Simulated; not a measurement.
**B2O: a line through an energy map**

Aim: follow the energy of B₂O (P-3m1, No. 164; 6 atoms in the cell) along one coordinate, shift of B3 along [0 0 1], with the other held at volume per atom at fixed shape = 10.319 Å³.

Method: DFT PBE+D3(BJ), scalar-relativistic, plane waves, PAW.

72 further runs of the same task are left out: 72 set aside as unsound or not needed.

### 1 The structure to begin with

Symmetry: P-3m1, No. 164, trigonal system. Conventional cell: a = 2.546 Å, b = 2.546 Å, c = 9.678 Å, α = 90.00°, β = 90.00°, γ = 120.00°. B (site symmetry 3m) has 3 O at 1.57 Å and 1 B at 1.74 Å as nearest neighbours. B (site symmetry 3m) has 3 B at 1.58 Å as nearest neighbours. O (site symmetry 3m) has 3 B at 1.57 Å as nearest neighbours.

Coordinates:

```cif
data_structure
_symmetry_space_group_name_H-M 'P 1'
_symmetry_Int_Tables_number 1
_cell_length_a 2.5456
_cell_length_b 2.5456
_cell_length_c 9.6777
_cell_angle_alpha 90.000
_cell_angle_beta 90.000
_cell_angle_gamma 120.000
_cell_volume 54.31
loop_
_atom_site_label
_atom_site_type_symbol
_atom_site_fract_x
_atom_site_fract_y
_atom_site_fract_z
_atom_site_occupancy
B1 B 0.00000 0.00000 0.40990 1
B2 B 0.00000 0.00000 0.59010 1
B3 B 0.66667 0.33333 0.02935 1
B4 B 0.33333 0.66667 0.97065 1
O1 O 0.66667 0.33333 0.35258 1
O2 O 0.33333 0.66667 0.64742 1
```

This cell was relaxed beforehand with the same method: volume 9.05 Å³/atom, gap on the mesh none (metal).

### 2 The scan

Atoms count from 1 in the order of the input.

The energy is mapped over a free internal coordinate and the cell.

- shift of B3 along [0 0 1], its symmetry partners moved as symmetry demands (measured in the relaxed cell): 11 values from −0.189 to 0.189 Å
- volume per atom at fixed shape: 11 values from 7.784 to 10.319 Å³

Nothing else is relaxed (all other coordinates fixed). Energies count from the relaxed crystal. Points are written as (first, second).

### 3 Point (−0.189 Å, 10.319 Å³)

Contents of input.yaml:

```yaml
crystal:
  lattice:
    - [2.6592436964, 0.0, 0.0]
    - [-1.3296218482, 2.3029725959, 0.0]
    - [0.0, 0.0, 10.1097858032]
  atoms:
    - { symbol: B, position: [0.0, 0.0, 0.4099026039] }
    - { symbol: B, position: [0.0, 0.0, 0.5900973961] }
    - { symbol: B, position: [0.6666666667, 0.3333333333, 0.0098167991] }
    - { symbol: B, position: [0.3333333333, 0.6666666667, 0.9901832009] }
    - { symbol: O, position: [0.6666666667, 0.3333333333, 0.3525784977] }
    - { symbol: O, position: [0.3333333333, 0.6666666667, 0.6474215023] }
basis:
  ecutwfc: 520.0
kpoints:
  mp_grid: { grid: [18, 18, 4] }
hamiltonian:
  xc: pbe
  dispersion: d3bj
scf:
  occupations: { method: gaussian, width: 0.15 }
output:
  forces: true
  stress: true
  eigenvalues: true
```

Started as:

```
> dft run input.yaml --threads 2 --pin off --max-ram 4096MiB --backend cpu --events-out ev --progress --plain --runs-dir out
```

Output, cut to the lines that bear on the results:

```text
Warning: RAYON_NUM_THREADS=2 ignored (pool sized by the plan → 2); use --threads N
[...]
Pseudopotentials: kind: paw
Pseudopotential: B, paw, valence charge 3, recommended cutoff 420 eV (normal), B.paw
Pseudopotential: O, paw, valence charge 6, recommended cutoff 420 eV (normal), O.paw
Functional definition: PBE
[...]
Crystal: 6 atoms, lattice volume = 61.914 Å³
Basis set: ecut = 520 eV, 1645 PW (Γ), exchange–correlation on 40×40×160 points (8 copies of the dense FFT grid, shifted against one another)
Bands: 18, of which v1, the nominal top of the filled ones, is band 12 counted from 1 (11 counted from 0)
Symmetry: 12 space group operations
Space group: P-3m1 (ITA 164), of the structure as read, at distance tolerance 4.0e-5 Å
k-points: 138 of 1296
[...]
SCF iter   1: F=—  HF=-1756.994100 eV  |F-HF|=—  |Δ(HF+E_count)|=         —  Δρ=6.50e-3  dr2=8.06e-2  ethr=1.77e-3  ⟨swp⟩=5.7  Hψ=12694  notcnv=0
[...]
SCF iter   7: F=-1756.961139 eV  HF=-1756.961139 eV  |F-HF|=1.29e-8  |Δ(HF+E_count)|=   3.97e-7  Δρ=5.25e-6  dr2=1.15e-8  ethr=4.17e-10  ⟨swp⟩=8.3  Hψ=11533  notcnv=0
[...]
SCF converged after 7 iterations
Free energy (F): -1756.961139 eV
[...]
E sigma→0 (E₀):  -1756.957893 eV
Entropy (-TS):   -0.006492 eV (-1.082 meV/atom)
Fermi energy:    4.800209 eV
[...]
--- Forces (eV/Å), atoms counted from 1 ---
  atom   1  B     -0.00000000     0.00000000     0.24781008
  atom   2  B      0.00000000    -0.00000000    -0.24781008
  atom   3  B     -0.00000000     0.00000000     0.03050824
  atom   4  B     -0.00000000    -0.00000000    -0.03050824
  atom   5  O      0.00000000     0.00000000     0.89836117
  atom   6  O      0.00000000    -0.00000000    -0.89836117
[...]
--- Stress (GPa, compression-positive) ---
       -7.796918       0.000000       0.000000
        0.000000      -7.796918      -0.000000
        0.000000      -0.000000      -8.748141
  P = ⅓ Tr σ = -8.1140 GPa (-81.140 kbar)
--- Band table (eV; the first three rows and the last of 138) ---
  k-point 0: bands = ["-17.6580", "-17.2515", "-6.6378", "-4.8079", "-0.8016", "-0.0149", "-0.0149", "0.0745", "0.0745", "1.5141", "3.3452", "7.6030", "7.6030", "8.2600", "9.0050", "10.8672", "10.8672"]
[...]
```

Wall time 5.4 s (2 threads of Arm Neoverse V1, shared host); peak memory 0.44 GiB.

Energy on the map's scale: 37 meV/atom.

### 4 Point (−0.151 Å, 10.319 Å³)

Changes to input.yaml since step 3:

```diff
@@ -8,4 +8,4 @@
     - { symbol: B, position: [0.0, 0.0, 0.5900973961] }
-    - { symbol: B, position: [0.6666666667, 0.3333333333, 0.0098167991] }
-    - { symbol: B, position: [0.3333333333, 0.6666666667, 0.9901832009] }
+    - { symbol: B, position: [0.6666666667, 0.3333333333, 0.0137226966] }
+    - { symbol: B, position: [0.3333333333, 0.6666666667, 0.9862773034] }
     - { symbol: O, position: [0.6666666667, 0.3333333333, 0.3525784977] }
@@ -25 +25,5 @@
   eigenvalues: true
+  write_density: true
+  write_potential: true
+  elf: true
+  volumetric_format: npy
```

Started as:

```
> dft run input.yaml --threads 2 --pin off --max-ram 4096MiB --backend cpu --events-out ev --progress --plain --runs-dir out
```

Output, cut to the lines that bear on the results:

```text
[...]
SCF converged after 7 iterations
Free energy (F): -1756.957400 eV
[...]
E sigma→0 (E₀):  -1756.954405 eV
Entropy (-TS):   -0.005989 eV (-0.998 meV/atom)
Fermi energy:    4.968326 eV
[...]
--- Forces (eV/Å), atoms counted from 1 ---
  atom   1  B      0.00000000     0.00000000     0.24639993
  atom   2  B      0.00000000    -0.00000000    -0.24639993
  atom   3  B      0.00000000     0.00000000    -0.14730444
  atom   4  B      0.00000000    -0.00000000     0.14730444
  atom   5  O     -0.00000000     0.00000000     0.89927507
  atom   6  O      0.00000000    -0.00000000    -0.89927507
[...]
--- Stress (GPa, compression-positive) ---
       -9.804032       0.000000       0.000000
       -0.000000      -9.804032      -0.000000
        0.000000      -0.000000      -8.888063
  P = ⅓ Tr σ = -9.4987 GPa (-94.987 kbar)
--- Band table (eV; the first three rows and the last of 138) ---
  k-point 0: bands = ["-17.6622", "-17.2556", "-6.5843", "-4.8120", "-0.8085", "-0.0190", "-0.0190", "0.0704", "0.0704", "1.5699", "3.3370", "7.8284", "7.8284", "8.2592", "8.9886", "10.8632", "10.8632", "11.0902"]
[...]
```

It took 7.6 s on 2 threads of Arm Neoverse V1, shared host; peak memory 0.44 GiB.

Density in a lattice plane of the grid's cell (edges 2.66 and 10.11 Å, at 0.333 of the third edge), which holds B and O.

Ten even steps from ' ' (0.01 e/Å³) to '@' (7.19 e/Å³):
```
            
            
            
            
            
            
  ..        
  ..        
            
            
            
      ::==::
      ==@@==
      ..--..
            
            
            
            
            
..  ....  ..
```
Columns run along the first of these edges and rows up along the second, over one cell in 6 and 20 even steps from the bottom left corner. Atoms in the plane (fractional): B at (0.67, 0.01), O at (0.67, 0.35).

ELF in the same plane.

Ten even steps from '0' (0.01) to '9' (0.88):
```
868737
545545
111111
000000
121000
474000
796101
686101
343001
474001
343232
626888
726838
404999
101686
000000
101111
535545
868605
979606
```
Columns run along the first of these edges and rows up along the second, over one cell in 6 and 20 even steps from the bottom left corner. Atoms in the plane (fractional): B at (0.67, 0.01), O at (0.67, 0.35).

Both are smooth fields of the valence electrons: close to the nuclei they are not physical.

Maxima of ELF outside the ion cores: 0.99 on the B–B line, 0.8 Å from B; 0.90 beside O, off the lines to its neighbours, 0.6 Å from O; 0.87 on the O–B line, 0.7 Å from O.

On the map this point reads 38 meV/atom.

### 5 Grid point (−0.113 Å, 10.319 Å³)

Changes to input.yaml since step 4:

```diff
@@ -8,4 +8,4 @@
     - { symbol: B, position: [0.0, 0.0, 0.5900973961] }
-    - { symbol: B, position: [0.6666666667, 0.3333333333, 0.0137226966] }
-    - { symbol: B, position: [0.3333333333, 0.6666666667, 0.9862773034] }
+    - { symbol: B, position: [0.6666666667, 0.3333333333, 0.0176285941] }
+    - { symbol: B, position: [0.3333333333, 0.6666666667, 0.9823714059] }
     - { symbol: O, position: [0.6666666667, 0.3333333333, 0.3525784977] }
@@ -25,5 +25 @@
   eigenvalues: true
-  write_density: true
-  write_potential: true
-  elf: true
-  volumetric_format: npy
```

Started as:

```
> dft run input.yaml --threads 2 --pin off --max-ram 4096MiB --backend cpu --events-out ev --progress --plain --runs-dir out
```

Output, cut to the lines that bear on the results:

```text
[...]
SCF converged after 7 iterations
Free energy (F): -1756.935098 eV
[...]
E sigma→0 (E₀):  -1756.930173 eV
Entropy (-TS):   -0.009850 eV (-1.642 meV/atom)
Fermi energy:    5.121702 eV
[...]
--- Forces (eV/Å), atoms counted from 1 ---
  atom   1  B      0.00000000     0.00000000     0.24490395
  atom   2  B      0.00000000    -0.00000000    -0.24490395
  atom   3  B     -0.00000000     0.00000000    -0.42939122
  atom   4  B     -0.00000000    -0.00000000     0.42939122
  atom   5  O      0.00000000     0.00000000     0.90101027
  atom   6  O      0.00000000    -0.00000000    -0.90101027
[...]
--- Stress (GPa, compression-positive) ---
      -12.250338       0.000000       0.000000
        0.000000     -12.250338      -0.000000
        0.000000      -0.000000      -9.187255
  P = ⅓ Tr σ = -11.2293 GPa (-112.293 kbar)
--- Band table (eV; the first three rows and the last of 138) ---
  k-point 0: bands = ["-17.6596", "-17.2530", "-6.5410", "-4.8095", "-0.8109", "-0.0164", "-0.0164", "0.0730", "0.0730", "1.6188", "3.3336", "8.0828", "8.0828", "8.2655", "8.9690", "10.7702", "10.8660", "10.8660"]
[...]
```

Wall time 5.5 s (2 threads of Arm Neoverse V1, shared host); peak memory 0.44 GiB.

Energy on the map's scale: 42 meV/atom.

### 6 Grid point (−0.076 Å, 10.319 Å³)

Changes to input.yaml since step 5:

```diff
@@ -8,4 +8,4 @@
     - { symbol: B, position: [0.0, 0.0, 0.5900973961] }
-    - { symbol: B, position: [0.6666666667, 0.3333333333, 0.0176285941] }
-    - { symbol: B, position: [0.3333333333, 0.6666666667, 0.9823714059] }
+    - { symbol: B, position: [0.6666666667, 0.3333333333, 0.0215344915] }
+    - { symbol: B, position: [0.3333333333, 0.6666666667, 0.9784655085] }
     - { symbol: O, position: [0.6666666667, 0.3333333333, 0.3525784977] }
```

Started as:

```
> dft run input.yaml --threads 2 --pin off --max-ram 4096MiB --backend cpu --events-out ev --progress --plain --runs-dir out
```

Output, cut to the lines that bear on the results:

```text
[...]
SCF converged after 7 iterations
Free energy (F): -1756.888736 eV
[...]
E sigma→0 (E₀):  -1756.881382 eV
Entropy (-TS):   -0.014708 eV (-2.451 meV/atom)
Fermi energy:    5.242126 eV
[...]
--- Forces (eV/Å), atoms counted from 1 ---
  atom   1  B     -0.00000000     0.00000000     0.24331741
  atom   2  B      0.00000000    -0.00000000    -0.24331741
  atom   3  B      0.00000000     0.00000000    -0.74597968
  atom   4  B     -0.00000000    -0.00000000     0.74597968
  atom   5  O     -0.00000000     0.00000000     0.90414694
  atom   6  O      0.00000000    -0.00000000    -0.90414694
[...]
--- Stress (GPa, compression-positive) ---
      -15.045800      -0.000000       0.000000
        0.000000     -15.045800      -0.000000
        0.000000      -0.000000      -9.621517
  P = ⅓ Tr σ = -13.2377 GPa (-132.377 kbar)
--- Band table (eV; the first three rows and the last of 138) ---
  k-point 0: bands = ["-17.6419", "-17.2352", "-6.5401", "-4.7921", "-0.8018", "0.0014", "0.0014", "0.0908", "0.0908", "1.6398", "3.3430", "8.2869", "8.3207", "8.3207", "8.9440", "10.3993", "10.8840", "10.8840"]
[...]
```

It took 5.6 s on 2 threads of Arm Neoverse V1, shared host; peak memory 0.44 GiB.

Energy on the map's scale: 49 meV/atom.

### 7 Grid point (0.000 Å, 10.319 Å³)

Changes to input.yaml since step 6:

```diff
@@ -8,4 +8,4 @@
     - { symbol: B, position: [0.0, 0.0, 0.5900973961] }
-    - { symbol: B, position: [0.6666666667, 0.3333333333, 0.0215344915] }
-    - { symbol: B, position: [0.3333333333, 0.6666666667, 0.9784655085] }
+    - { symbol: B, position: [0.6666666667, 0.3333333333, 0.0293462865] }
+    - { symbol: B, position: [0.3333333333, 0.6666666667, 0.9706537135] }
     - { symbol: O, position: [0.6666666667, 0.3333333333, 0.3525784977] }
```

Started as:

```
> dft run input.yaml --threads 2 --pin off --max-ram 4096MiB --backend cpu --events-out ev --progress --plain --runs-dir out
```

Output, cut to the lines that bear on the results:

```text
Warning: RAYON_NUM_THREADS=2 ignored (pool sized by the plan → 2); use --threads N
[...]
[... 4 set-up lines as earlier in the session ...]
[...]
Crystal: 6 atoms, lattice volume = 61.914 Å³
Basis set: ecut = 520 eV, 1645 PW (Γ), exchange–correlation on 40×40×160 points (8 copies of the dense FFT grid, shifted against one another)
Bands: 18, of which v1, the nominal top of the filled ones, is band 12 counted from 1 (11 counted from 0)
[... 2 set-up lines as earlier in the session ...]
k-points: 138 of 1296
[...]
SCF iter   1: F=—  HF=-1756.719780 eV  |F-HF|=—  |Δ(HF+E_count)|=         —  Δρ=6.22e-3  dr2=2.00e-2  ethr=1.77e-3  ⟨swp⟩=5.5  Hψ=12488  notcnv=0
[...]
SCF converged after 7 iterations
Free energy (F): -1756.717130 eV
[...]
E sigma→0 (E₀):  -1756.712029 eV
Entropy (-TS):   -0.010202 eV (-1.700 meV/atom)
Fermi energy:    5.515532 eV
[...]
--- Forces (eV/Å), atoms counted from 1 ---
  atom   1  B      0.00000000     0.00000000     0.23952497
  atom   2  B      0.00000000    -0.00000000    -0.23952497
  atom   3  B      0.00000000     0.00000000    -1.46039393
  atom   4  B      0.00000000    -0.00000000     1.46039393
  atom   5  O      0.00000000     0.00000000     0.91361357
  atom   6  O      0.00000000    -0.00000000    -0.91361357
[...]
--- Stress (GPa, compression-positive) ---
      -20.692719       0.000000       0.000000
       -0.000000     -20.692719      -0.000000
        0.000000      -0.000000     -10.964323
  P = ⅓ Tr σ = -17.4499 GPa (-174.499 kbar)
--- Band table (eV; the first three rows and the last of 138) ---
  k-point 0: bands = ["-17.5874", "-17.1808", "-6.5571", "-4.7390", "-0.7730", "0.0560", "0.0560", "0.1454", "0.1454", "1.6457", "3.3729", "8.3497", "8.7377", "8.8369", "8.8369", "9.7110", "10.9391", "10.9391"]
[...]
```

Run time: 5.7 s. Hardware: 2 threads of Arm Neoverse V1, shared host; peak memory 0.44 GiB.

That is 78 meV/atom from the zero.

### 8 Grid point (0.038 Å, 10.319 Å³)

Changes to input.yaml since step 7:

```diff
@@ -8,4 +8,4 @@
     - { symbol: B, position: [0.0, 0.0, 0.5900973961] }
-    - { symbol: B, position: [0.6666666667, 0.3333333333, 0.0293462865] }
-    - { symbol: B, position: [0.3333333333, 0.6666666667, 0.9706537135] }
+    - { symbol: B, position: [0.6666666667, 0.3333333333, 0.033252184] }
+    - { symbol: B, position: [0.3333333333, 0.6666666667, 0.966747816] }
     - { symbol: O, position: [0.6666666667, 0.3333333333, 0.3525784977] }
@@ -25 +25,5 @@
   eigenvalues: true
+  write_density: true
+  write_potential: true
+  elf: true
+  volumetric_format: npy
```

Started as:

```
> dft run input.yaml --threads 2 --pin off --max-ram 4096MiB --backend cpu --events-out ev --progress --plain --runs-dir out
```

Output, cut to the lines that bear on the results:

```text
[...]
SCF converged after 7 iterations
Free energy (F): -1756.583843 eV
[...]
E sigma→0 (E₀):  -1756.579491 eV
Entropy (-TS):   -0.008705 eV (-1.451 meV/atom)
Fermi energy:    5.727983 eV
[...]
--- Forces (eV/Å), atoms counted from 1 ---
  atom   1  B      0.00000000     0.00000000     0.23715905
  atom   2  B     -0.00000000    -0.00000000    -0.23715905
  atom   3  B      0.00000000     0.00000000    -1.92841274
  atom   4  B      0.00000000    -0.00000000     1.92841274
  atom   5  O      0.00000000     0.00000000     0.91849575
  atom   6  O      0.00000000    -0.00000000    -0.91849575
[...]
--- Stress (GPa, compression-positive) ---
      -23.122573       0.000000       0.000000
        0.000000     -23.122573      -0.000000
        0.000000      -0.000000     -12.051404
  P = ⅓ Tr σ = -19.4322 GPa (-194.322 kbar)
--- Band table (eV; the first three rows and the last of 138) ---
  k-point 0: bands = ["-17.5702", "-17.1636", "-6.5025", "-4.7219", "-0.7699", "0.0733", "0.0733", "0.1627", "0.1627", "1.6581", "3.3745", "8.3724", "8.4698", "9.1761", "9.1761", "9.5246", "10.9568", "10.9568"]
[...]
```

Wall time 7.3 s (2 threads of Arm Neoverse V1, shared host); peak memory 0.44 GiB.

Density in a lattice plane of the grid's cell (edges 2.66 and 10.11 Å, at 0.333 of the third edge), which holds B and O.

Values in e/Å³, 12 rows by 6 columns:
```
0.25 0.26 0.25 0.22 0.20 0.22
0.03 0.04 0.03 0.03 0.03 0.03
0.05 0.07 0.05 0.03 0.02 0.03
0.49 0.90 0.52 0.14 0.07 0.14
0.42 0.67 0.42 0.15 0.08 0.15
0.22 0.29 0.21 0.11 0.08 0.12
0.42 0.32 0.43 0.91 1.53 0.92
0.49 0.20 0.53 3.12 7.01 3.20
0.05 0.03 0.05 0.15 0.23 0.15
0.03 0.03 0.03 0.05 0.06 0.05
0.25 0.17 0.25 0.42 0.44 0.41
0.61 0.50 0.62 0.80 0.63 0.78
```
Columns run along the first of these edges and rows up along the second, over one cell in 6 and 12 even steps from the bottom left corner. Atoms in the plane (fractional): B at (0.67, 0.03), O at (0.67, 0.35).

ELF in the same plane.

Ten even steps from '0' (0.01) to '9' (0.88):
```
868757
666434
222111
000000
121000
474000
796101
686101
343001
474001
343232
626888
726838
404999
101575
000000
212444
636756
858505
878716
```
Columns run along the first of these edges and rows up along the second, over one cell in 6 and 20 even steps from the bottom left corner. Atoms in the plane (fractional): B at (0.67, 0.03), O at (0.67, 0.35).

Both are smooth fields of the valence electrons: close to the nuclei they are not physical.

The highest ELF values outside the cores: 0.99 on the B–B line, 0.8 Å from B; 0.90 beside O, off the lines to its neighbours, 0.6 Å from O; 0.87 on the O–B line, 0.7 Å from O.

That is 100 meV/atom from the zero.

### 9 The run at (0.076 Å, 10.319 Å³)

Changes to input.yaml since step 8:

```diff
@@ -8,4 +8,4 @@
     - { symbol: B, position: [0.0, 0.0, 0.5900973961] }
-    - { symbol: B, position: [0.6666666667, 0.3333333333, 0.033252184] }
-    - { symbol: B, position: [0.3333333333, 0.6666666667, 0.966747816] }
+    - { symbol: B, position: [0.6666666667, 0.3333333333, 0.0371580815] }
+    - { symbol: B, position: [0.3333333333, 0.6666666667, 0.9628419185] }
     - { symbol: O, position: [0.6666666667, 0.3333333333, 0.3525784977] }
@@ -25,5 +25 @@
   eigenvalues: true
-  write_density: true
-  write_potential: true
-  elf: true
-  volumetric_format: npy
```

Started as:

```
> dft run input.yaml --threads 2 --pin off --max-ram 4096MiB --backend cpu --events-out ev --progress --plain --runs-dir out
```

Output, cut to the lines that bear on the results:

```text
[...]
SCF converged after 7 iterations
Free energy (F): -1756.417062 eV
[...]
E sigma→0 (E₀):  -1756.408638 eV
Entropy (-TS):   -0.016847 eV (-2.808 meV/atom)
Fermi energy:    5.840634 eV
[...]
--- Forces (eV/Å), atoms counted from 1 ---
  atom   1  B      0.00000000     0.00000000     0.23316216
  atom   2  B      0.00000000    -0.00000000    -0.23316216
  atom   3  B     -0.00000000     0.00000000    -2.25256563
  atom   4  B     -0.00000000    -0.00000000     2.25256563
  atom   5  O      0.00000000     0.00000000     0.92554681
  atom   6  O      0.00000000    -0.00000000    -0.92554681
[...]
--- Stress (GPa, compression-positive) ---
      -25.450549       0.000000       0.000000
        0.000000     -25.450549      -0.000000
        0.000000      -0.000000     -13.048367
  P = ⅓ Tr σ = -21.3165 GPa (-213.165 kbar)
--- Band table (eV; the first three rows and the last of 138) ---
  k-point 0: bands = ["-17.5395", "-17.1328", "-6.4887", "-4.6919", "-0.7578", "0.1040", "0.1040", "0.1934", "0.1934", "1.6392", "3.3853", "8.1111", "8.4084", "9.4458", "9.4660", "9.4660", "10.9878", "10.9878"]
[...]
```

It took 5.5 s on 2 threads of Arm Neoverse V1, shared host; peak memory 0.44 GiB.

Energy on the map's scale: 128 meV/atom.

[end of part 1 of 2]
